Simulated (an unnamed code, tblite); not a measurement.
# C48H34O16S8: spin states and exact exchange

Aim: set other spin states of C48H34O16S8 against its singlet, on many levels of theory.

The runs use the unnamed code, Gaussian basis; as each input shows.

Levels to be run: triplet, at the geometry of the singlet (GFN1-xTB, GFN2-xTB, PBE0-D4/def2-SVP, PBE-D4/def2-SVP); the singlet's energies come from earlier runs.

2 further runs of the same task are left out: 1 that didn't finish, 1 set aside as unsound or not needed. Runs told in other sessions of the task aren't counted.

## (1) The relaxed structure

The geometry is that of the singlet, from an earlier relaxation (PBE-D4/def2-SVP).

SMILES `c1sc(-c2sc(-c3sc(-c4sc(-c5sc(-c6sc(-c7sc(-c8scc9c8OCCO9)c8c7OCCO8)c7c6OCCO7)c6c5OCCO6)c5c4OCCO5)c4c3OCCO4)c3c2OCCO3)c2c1OCCO2`, 106 atoms, charge 0, spin multiplicity 1.

Bond lengths: C1–S2 1.737 Å, C1–C68 1.382 Å, C1–H73 1.095 Å, S2–C3 1.760 Å, C3–C4 1.435 Å, C3–C67 1.395 Å, C4–S5 1.759 Å, C4–C62 1.395 Å, S5–C6 1.761 Å, C6–C7 1.436 Å, C6–C61 1.396 Å, C7–S8 1.762 Å, C7–C56 1.396 Å, S8–C9 1.762 Å, C9–C10 1.430 Å, C9–C55 1.398 Å, C10–S11 1.764 Å, C10–C50 1.398 Å and more. Angles: S2–C1–C68 111.4°, S2–C1–H73 121.1°, C68–C1–H73 127.6°, C1–S2–C3 92.7°, S2–C3–C4 122.8°, S2–C3–C67 109.4°, C4–C3–C67 127.8°, C3–C4–S5 122.6°, C3–C4–C62 127.8°, S5–C4–C62 109.5°, C4–S5–C6 92.9°, S5–C6–C7 120.5°, S5–C6–C61 110.1°, C7–C6–C61 129.4°, C6–C7–S8 120.6°, C6–C7–C56 129.4°, S8–C7–C56 110.0°, C7–S8–C9 92.9° and more.

## (2) Triplet at the fixed geometry, GFN1-xTB

Tight binding, by tblite at 300 K electronic temperature and without a spin-polarisation term:

```python
tblite.interface.Calculator('GFN1-xTB', numbers, positions, charge=0, uhf=2).singlepoint()
```

Energy -6111.9308 eV.

## (3) Triplet at the fixed geometry, GFN2-xTB

Tight binding, by tblite at 300 K electronic temperature and without a spin-polarisation term:

```python
tblite.interface.Calculator('GFN2-xTB', numbers, positions, charge=0, uhf=2).singlepoint()
```

Energy -5746.9081 eV.

## (4) Triplet at the fixed geometry, PBE0-D4/def2-SVP

The input, in.yaml:

```yaml
crystal:
  periodic: [false, false, false]
  atoms:
    - {symbol: C, position_ang: [13.706343, 2.731080, 2.382476]}
    - {symbol: S, position_ang: [13.315423, 1.151771, 1.773102]}
    - {symbol: C, position_ang: [11.620117, 1.568716, 1.547560]}
    - {symbol: C, position_ang: [10.658195, 0.649388, 1.010802]}
    - {symbol: S, position_ang: [8.980890, 1.092415, 0.722505]}
    - {symbol: C, position_ang: [8.571897, -0.505885, 0.105421]}
    - {symbol: C, position_ang: [7.226792, -0.810885, -0.292589]}
    - {symbol: S, position_ang: [5.857371, -0.071350, 0.533733]}
    - {symbol: C, position_ang: [4.682495, -0.898986, -0.484958]}
    - {symbol: C, position_ang: [3.271888, -0.707643, -0.350350]}
    - {symbol: S, position_ang: [2.099327, -1.560408, -1.355378]}
    - {symbol: C, position_ang: [0.730801, -0.778452, -0.562591]}
    - {symbol: C, position_ang: [-0.623468, -1.020115, -0.951550]}
    - {symbol: S, position_ang: [-1.985820, -0.155860, -0.245221]}
    - {symbol: C, position_ang: [-3.159734, -1.003708, -1.250157]}
    - {symbol: C, position_ang: [-4.561544, -0.735313, -1.109853]}
    - {symbol: S, position_ang: [-5.225810, -0.259045, 0.451511]}
    - {symbol: C, position_ang: [-6.851831, -0.069628, -0.197646]}
    - {symbol: C, position_ang: [-7.963929, 0.330536, 0.608172]}
    - {symbol: S, position_ang: [-9.603038, 0.455226, -0.031003]}
    - {symbol: C, position_ang: [-10.262586, 0.934132, 1.531769]}
    - {symbol: C, position_ang: [-11.651470, 1.239339, 1.718804]}
    - {symbol: S, position_ang: [-12.307845, 1.778742, 3.261127]}
    - {symbol: C, position_ang: [-13.914169, 1.932467, 2.616861]}
    - {symbol: C, position_ang: [-13.954547, 1.587802, 1.279286]}
    - {symbol: C, position_ang: [-12.675108, 1.194705, 0.771336]}
    - {symbol: O, position_ang: [-12.477162, 0.811140, -0.526875]}
    - {symbol: C, position_ang: [-13.560844, 1.203259, -1.371709]}
    - {symbol: C, position_ang: [-14.899922, 0.880926, -0.718686]}
    - {symbol: O, position_ang: [-15.074899, 1.614403, 0.494541]}
    - {symbol: C, position_ang: [-9.241503, 0.985475, 2.482046]}
    - {symbol: C, position_ang: [-7.960627, 0.652850, 1.967551]}
    - {symbol: O, position_ang: [-6.831619, 0.645585, 2.739190]}
    - {symbol: C, position_ang: [-7.136662, 0.641862, 4.135616]}
    - {symbol: C, position_ang: [-8.227025, 1.658201, 4.457189]}
    - {symbol: O, position_ang: [-9.447585, 1.327197, 3.790144]}
    - {symbol: C, position_ang: [-6.849708, -0.395860, -1.556372]}
    - {symbol: C, position_ang: [-5.573056, -0.757519, -2.073795]}
    - {symbol: O, position_ang: [-5.372765, -1.035902, -3.395521]}
    - {symbol: C, position_ang: [-6.464099, -0.609216, -4.209477]}
    - {symbol: C, position_ang: [-7.799403, -0.997548, -3.586329]}
    - {symbol: O, position_ang: [-7.976456, -0.342308, -2.329484]}
    - {symbol: C, position_ang: [-2.505002, -1.902503, -2.096685]}
    - {symbol: C, position_ang: [-1.090493, -1.898874, -1.933194]}
    - {symbol: O, position_ang: [-0.257193, -2.705597, -2.657812]}
    - {symbol: C, position_ang: [-0.911909, -3.274594, -3.792558]}
    - {symbol: C, position_ang: [-2.287982, -3.803770, -3.407025]}
    - {symbol: O, position_ang: [-3.138636, -2.749025, -2.960442]}
    - {symbol: C, position_ang: [1.192130, 0.090939, 0.430256]}
    - {symbol: C, position_ang: [2.605142, 0.130606, 0.547941]}
    - {symbol: O, position_ang: [3.250571, 0.918547, 1.460161]}
    - {symbol: C, position_ang: [2.368157, 1.391058, 2.480884]}
    - {symbol: C, position_ang: [1.061180, 1.897035, 1.879651]}
    - {symbol: O, position_ang: [0.362002, 0.841209, 1.216404]}
    - {symbol: C, position_ang: [5.353806, -1.721820, -1.393663]}
    - {symbol: C, position_ang: [6.773623, -1.664936, -1.299787]}
    - {symbol: O, position_ang: [7.588435, -2.340661, -2.161053]}
    - {symbol: C, position_ang: [6.900446, -3.392515, -2.835031]}
    - {symbol: C, position_ang: [5.560205, -2.910335, -3.378905]}
    - {symbol: O, position_ang: [4.701078, -2.492814, -2.315896]}
    - {symbol: C, position_ang: [9.701573, -1.326806, 0.114954]}
    - {symbol: C, position_ang: [10.866394, -0.671165, 0.610913]}
    - {symbol: O, position_ang: [12.080530, -1.291665, 0.713898]}
    - {symbol: C, position_ang: [12.126192, -2.511457, -0.028817]}
    - {symbol: C, position_ang: [10.864501, -3.331575, 0.210298]}
    - {symbol: O, position_ang: [9.704748, -2.641563, -0.254597]}
    - {symbol: C, position_ang: [11.411506, 2.889855, 1.944071]}
    - {symbol: C, position_ang: [12.592187, 3.547856, 2.416300]}
    - {symbol: O, position_ang: [12.582765, 4.848160, 2.840191]}
    - {symbol: C, position_ang: [11.259239, 5.321048, 3.098030]}
    - {symbol: C, position_ang: [10.302625, 4.926391, 1.979029]}
    - {symbol: O, position_ang: [10.191307, 3.504481, 1.885390]}
    - {symbol: H, position_ang: [14.726816, 2.981306, 2.690583]}
    - {symbol: H, position_ang: [-14.747461, 2.259856, 3.247190]}
    - {symbol: H, position_ang: [-13.441108, 0.646353, -2.321569]}
    - {symbol: H, position_ang: [-13.498858, 2.295643, -1.585997]}
    - {symbol: H, position_ang: [-15.738149, 1.164486, -1.385314]}
    - {symbol: H, position_ang: [-14.961503, -0.214146, -0.516161]}
    - {symbol: H, position_ang: [-6.197524, 0.891123, 4.666940]}
    - {symbol: H, position_ang: [-7.466526, -0.375769, 4.448775]}
    - {symbol: H, position_ang: [-8.449765, 1.666101, 5.541994]}
    - {symbol: H, position_ang: [-7.893188, 2.676931, 4.151968]}
    - {symbol: H, position_ang: [-6.427109, 0.496564, -4.350917]}
    - {symbol: H, position_ang: [-6.333793, -1.096842, -5.195693]}
    - {symbol: H, position_ang: [-8.644393, -0.684120, -4.230171]}
    - {symbol: H, position_ang: [-7.843714, -2.102907, -3.448117]}
    - {symbol: H, position_ang: [-0.260393, -4.091911, -4.158967]}
    - {symbol: H, position_ang: [-1.014290, -2.508499, -4.596027]}
    - {symbol: H, position_ang: [-2.179779, -4.573457, -2.607041]}
    - {symbol: H, position_ang: [-2.789381, -4.267865, -4.279175]}
    - {symbol: H, position_ang: [2.900362, 2.206307, 3.008751]}
    - {symbol: H, position_ang: [2.156153, 0.572117, 3.206743]}
    - {symbol: H, position_ang: [1.272437, 2.721771, 1.160150]}
    - {symbol: H, position_ang: [0.385756, 2.278111, 2.670285]}
    - {symbol: H, position_ang: [6.738366, -4.248645, -2.139187]}
    - {symbol: H, position_ang: [7.559541, -3.726264, -3.660545]}
    - {symbol: H, position_ang: [5.724145, -2.065222, -4.087170]}
    - {symbol: H, position_ang: [5.032643, -3.725244, -3.912324]}
    - {symbol: H, position_ang: [13.026198, -3.058749, 0.313339]}
    - {symbol: H, position_ang: [12.231786, -2.290160, -1.116302]}
    - {symbol: H, position_ang: [10.766332, -3.555025, 1.298593]}
    - {symbol: H, position_ang: [10.907731, -4.289194, -0.345141]}
    - {symbol: H, position_ang: [11.326933, 6.423471, 3.183542]}
    - {symbol: H, position_ang: [10.888984, 4.911054, 4.066881]}
    - {symbol: H, position_ang: [9.283578, 5.312659, 2.176183]}
    - {symbol: H, position_ang: [10.662769, 5.343094, 1.009747]}
basis:
  gaussian: {orbitals: def2-SVP, fitting: {mean_field: def2-universal-jkfit}}
magnetization: {spin_polarized: true, initial_magnetization: 2}
hamiltonian: {xc: pbe0, dispersion: d4}
scf: {omitted_lower_state_checks: [starts]}
output: {orbitals: {seedname: orbitals}}
```

The run is started by

```sh
$ dft run in.yaml --threads 11 --pin off --events-out ev --progress --plain --max-ram 110592MiB --backend cuda --devices 0, --max-vram 75GiB
```

What it wrote:

```text
Functional definition: PBE0
  name "PBE0"
  cite "Adamo & Barone, J. Chem. Phys. 110, 6158 (1999) doi:10.1063/1.478522"
  cite "Perdew, Burke & Ernzerhof, Phys. Rev. Lett. 77, 3865 (1996) doi:10.1103/PhysRevLett.77.3865"
  parent pbe
  parameter a = 0.25
  parameter kappa = 0.804
  parameter beta = 0.06672455060314922
  exchange = (1 - a)*pbe_x(kappa = kappa, mu = beta*pi^2/3) + a*exact_x
  correlation = pbe_c(beta = beta)
these checks for a lower state are left out or cut short: starts
6468 factors; integrals over basis functions are off by at most 2.3e-1 eV
mean field evaluation 1: about -169503.6864 eV, gradient 9.4e1 eV
mean field evaluation 2: about -169487.2984 eV, gradient 1.1e2 eV
mean field evaluation 4: about -169546.6951 eV, gradient 1.2e1 eV
mean field evaluation 8: about -169547.4657 eV, gradient 7.4e-1 eV
mean field evaluation 16: about -169547.4839 eV, gradient 4.6e-2 eV
mean field evaluation 32: about -169547.4847 eV, gradient 5.2e-4 eV
mean field -169547.48470404 eV, -6230.7551394607 hartree, gradient 9.6e-6 eV, S^2 2.048539; 0 other end points of the search recorded, 0 dependent functions left out
reference -169547.48483509 eV, -6230.7551442768 hartree; 290, 288 occupied and 920, 922 virtual orbitals, 6468 factors
Total energy: -169552.09484918 eV, -6230.9245591696 hartree
Checks for a lower state left out: starts
```

Wall time 33 s (1 × H100 with 11 threads of AMD EPYC 7R13, shared host); peak host memory 2.4 GiB.

From the report: HOMO -2.71 eV, LUMO -3.17 eV (over both spins; with the spin held, an empty level of the minority spin lies below the top filled one); ⟨S²⟩ 2.049 (pure: 2.00).

## (5) Triplet at the fixed geometry, PBE-D4/def2-SVP

start.molden holds the orbitals of an earlier run on this state, given as this run's starting guess.

in.yaml, as its differences from that of step 4:

```diff
@@ -110,5 +110,5 @@
 basis:
-  gaussian: {orbitals: def2-SVP, fitting: {mean_field: def2-universal-jkfit}}
+  gaussian: {orbitals: def2-SVP, fitting: {mean_field: def2-universal-jkfit}, initial_orbitals: start.molden}
 magnetization: {spin_polarized: true, initial_magnetization: 2}
-hamiltonian: {xc: pbe0, dispersion: d4}
+hamiltonian: {xc: pbe, dispersion: d4}
 scf: {omitted_lower_state_checks: [starts]}
```

Launched as before.

What it wrote:

```text
Functional definition: PBE
  name "PBE"
  cite "Perdew, Burke & Ernzerhof, Phys. Rev. Lett. 77, 3865 (1996) doi:10.1103/PhysRevLett.77.3865"
  parent pbe
  parameter kappa = 0.804
  parameter beta = 0.06672455060314922
  exchange = pbe_x(kappa = kappa, mu = beta*pi^2/3)
  correlation = pbe_c(beta = beta)
these checks for a lower state are left out or cut short: starts
6468 factors; integrals over basis functions are off by at most 2.3e-1 eV
mean field evaluation 1: about -169537.3417 eV, gradient 1.7e1 eV
mean field evaluation 2: about -169538.5351 eV, gradient 1.2e0 eV
mean field evaluation 4: about -169538.6019 eV, gradient 3.7e-1 eV
mean field evaluation 8: about -169538.6070 eV, gradient 1.4e-5 eV
mean field -169538.60695283 eV, -6230.4288881211 hartree, gradient 1.6e-5 eV, S^2 2.004227; 0 other end points of the search recorded, 0 dependent functions left out
reference -169538.60711564 eV, -6230.4288941045 hartree; 290, 288 occupied and 920, 922 virtual orbitals, 6468 factors
Total energy: -169543.89991533 eV, -6230.6234009054 hartree
Checks for a lower state left out: starts
```

Wall time 10 s (1 × H100 with 11 threads of AMD EPYC 7R13, shared host); peak host memory 2 GiB.

HOMO -2.17 eV, LUMO -3.34 eV (over both spins; with the spin held, an empty level of the minority spin lies below the top filled one); ⟨S²⟩ 2.004 (pure: 2.00).

## (6) Triplet less singlet, vertical

The singlet's energies are those of its earlier runs, whose logs aren't repeated here.

```tsv
level	triplet less singlet, vertical (kcal/mol)	time
GFN1-xTB	+30.5	-
GFN2-xTB	+29.0	-
PBE-D4/def2-SVP	+28.9	16 s
PBE0-D4/def2-SVP	+35.8	44 s
```

Times add the two runs. Tight binding without a spin term can't rank spin states.

## (7) Summary of results

```
                                               quantity                                       value
triplet less singlet, vertical, functionals in def2-SVP  +28.9 (PBE-D4) to +35.8 kcal/mol (PBE0-D4)
```

In words: All functionals put the triplet above the singlet, over a spread of 6.9 kcal/mol. The checks for a lower triplet were left out, so another state of that spin may lie lower. These are electronic energies, without zero-point motion, entropy or surroundings.
